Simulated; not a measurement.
## Molecular dynamics of Cs4Cu7Cl12, charge -1

input.yaml

```yaml
crystal:
  lattice:
    - [4.745, -5.94, 0.0]
    - [4.745, 5.94, 0.0]
    - [0.0, 0.0, 11.22]
  atoms:
    - { symbol: Cs, position: [0.38115926, 0.66315805, 0.07884453] }
    - { symbol: Cs, position: [0.69324945, 0.3369291, 0.37606544] }
    - { symbol: Cu, position: [0.9184389, 0.84324398, -0.01624539] }
    - { symbol: Cu, position: [0.18016722, 0.19071974, 0.28617486] }
    - { symbol: Cu, position: [0.14576859, 0.17574705, 0.04258572] }
    - { symbol: Cu, position: [0.83863264, 0.84712908, 0.2716846] }
    - { symbol: Cl, position: [0.88823999, 0.6065146, 0.11447855] }
    - { symbol: Cl, position: [0.22886687, 0.47635421, 0.34070605] }
    - { symbol: Cl, position: [0.60573388, 0.89194526, 0.38322613] }
    - { symbol: Cl, position: [0.41792003, 0.21270254, 0.14708887] }
    - { symbol: Cl, position: [0.84673085, 0.07300939, 0.12729301] }
    - { symbol: Cl, position: [0.11751997, 0.88530715, 0.37604727] }
    - { symbol: Cs, position: [0.29365045, 0.68797357, 0.63534721] }
    - { symbol: Cs, position: [0.67089857, 0.32294342, 0.85911451] }
    - { symbol: Cu, position: [0.83423072, 0.83300338, 0.52195951] }
    - { symbol: Cu, position: [0.01184083, 0.04781093, 0.76231756] }
    - { symbol: Cu, position: [0.13214841, 0.09884871, 0.5212979] }
    - { symbol: Cl, position: [0.70554842, 0.57743486, 0.61988131] }
    - { symbol: Cl, position: [0.13037147, 0.37091732, 0.86127266] }
    - { symbol: Cl, position: [0.6477969, 0.80663863, 0.86615107] }
    - { symbol: Cl, position: [0.36008421, 0.2282427, 0.60992562] }
    - { symbol: Cl, position: [0.84573405, 0.13436371, 0.62128084] }
    - { symbol: Cl, position: [0.24362255, 0.92385938, 0.87190539] }
total_charge: -1
basis:
  ecutwfc: 420.0
kpoints:
  mp_grid: { grid: [2, 2, 1] }
hamiltonian:
  xc: pbe
scf:
  occupations: { method: fermi_dirac, width: 0.05 }
  lower_state_search: "off"
  max_iter: 64
md:
  timestep: 2
  n_steps: 190
  ensemble: nvt_langevin
  temperature: 650.0
  initial_velocities: maxwell_boltzmann
  seed: 202708
  friction: 1.0
```

Command:

```bash
$ dft run input.yaml --threads 2 --pin off --max-ram 5120MiB --backend cpu --events-out ev --progress --plain --runs-dir out
```

It goes on from the last frame of an earlier run, with new velocities.

Output, in part (step lines):

```
md step     0: t =     0.00 fs  T =   621.7 K  F+E_penalty+E_count = -82029.59096592 eV  E_kin = 1.848418 eV  (15 SCF iters)
md step     1: t =     2.00 fs  T =   626.4 K  F+E_penalty+E_count = -82029.59944509 eV  E_kin = 1.862372 eV  (11 SCF iters)
md step     2: t =     4.00 fs  T =   612.4 K  F+E_penalty+E_count = -82029.60171934 eV  E_kin = 1.820564 eV  (11 SCF iters)
md step     3: t =     6.00 fs  T =   512.0 K  F+E_penalty+E_count = -82029.60051419 eV  E_kin = 1.522221 eV  (11 SCF iters)
md step     4: t =     8.00 fs  T =   532.6 K  F+E_penalty+E_count = -82029.59843507 eV  E_kin = 1.583533 eV  (11 SCF iters)
md step     5: t =    10.00 fs  T =   668.1 K  F+E_penalty+E_count = -82029.59631014 eV  E_kin = 1.986257 eV  (10 SCF iters)
md step     6: t =    12.00 fs  T =   655.3 K  F+E_penalty+E_count = -82029.55448942 eV  E_kin = 1.948235 eV  (10 SCF iters)
md step     7: t =    14.00 fs  T =   678.0 K  F+E_penalty+E_count = -82029.51500435 eV  E_kin = 2.015809 eV  (10 SCF iters)
[... lines left out ...]
md step   190: t =   380.00 fs  T =   603.3 K  F+E_penalty+E_count = -82029.97006189 eV  E_kin = 1.793567 eV  (10 SCF iters)
```

The steps, from the saved trajectory:

```tsv
time (fs)	T (K)	potential energy less start (eV)
0	622	0.000
12	655	0.036
24	645	0.092
36	758	0.110
48	817	0.040
60	562	-0.040
72	650	-0.051
84	763	-0.156
96	666	-0.159
108	585	-0.192
120	715	-0.187
132	459	-0.282
144	533	-0.270
156	659	-0.395
168	807	-0.428
180	706	-0.390
192	512	-0.398
204	610	-0.454
216	418	-0.400
228	802	-0.451
240	842	-0.488
252	531	-0.514
264	608	-0.457
276	678	-0.337
288	599	-0.387
300	705	-0.423
312	749	-0.345
324	502	-0.230
336	685	-0.366
348	811	-0.335
360	626	-0.296
372	600	-0.392
```

The run went to its last step. A run of 0.38 ps of so small a system gives no equilibrium averages. The friction is so strong that the motion is overdamped, so the time scale means little. Limits of this set-up: coarse k mesh, a small cell, in which the defect meets its images, a typed lattice constant that wasn't relaxed here, charged cell in a uniform background, uncorrected.

Mean squared displacements from the first frame to the last, about the centre of mass: Cs 0.01 Å², Cu 0.03 Å², Cl 0.03 Å².

Last frame:

```xyz
23
Lattice="4.7450 -5.9400 0.0000 4.7450 5.9400 0.0000 0.0000 0.0000 11.2200" Properties=species:S:1:pos:R:3
Cs 4.905 1.715 1.022
Cs 4.790 -2.095 4.252
Cu 8.382 -0.360 -0.282
Cu 1.845 0.239 3.078
Cu 1.526 0.171 0.500
Cu 7.737 0.050 2.966
Cl 7.115 -1.683 1.410
Cl 3.409 1.509 3.805
Cl 7.017 1.641 4.257
Cl 2.867 -1.277 1.617
Cl 4.610 -4.549 1.271
Cl 4.793 4.671 4.245
Cs 4.667 2.431 7.033
Cs 4.723 -2.029 9.693
Cu 8.005 -0.049 5.710
Cu 0.297 0.238 8.639
Cu 1.039 -0.071 5.810
Cl 6.019 -0.686 6.740
Cl 2.364 1.222 9.685
Cl 6.764 0.882 9.870
Cl 2.777 -0.814 6.852
Cl 4.718 -4.156 7.114
Cl 5.495 4.208 9.812
```

Time of the run: 35 min on 2 threads of Intel(R) Xeon(R) Platinum 8259CL CPU @ 2.50GHz (Skylake/Cascade Lake), with other jobs on the host, peak memory 1.7 GiB.
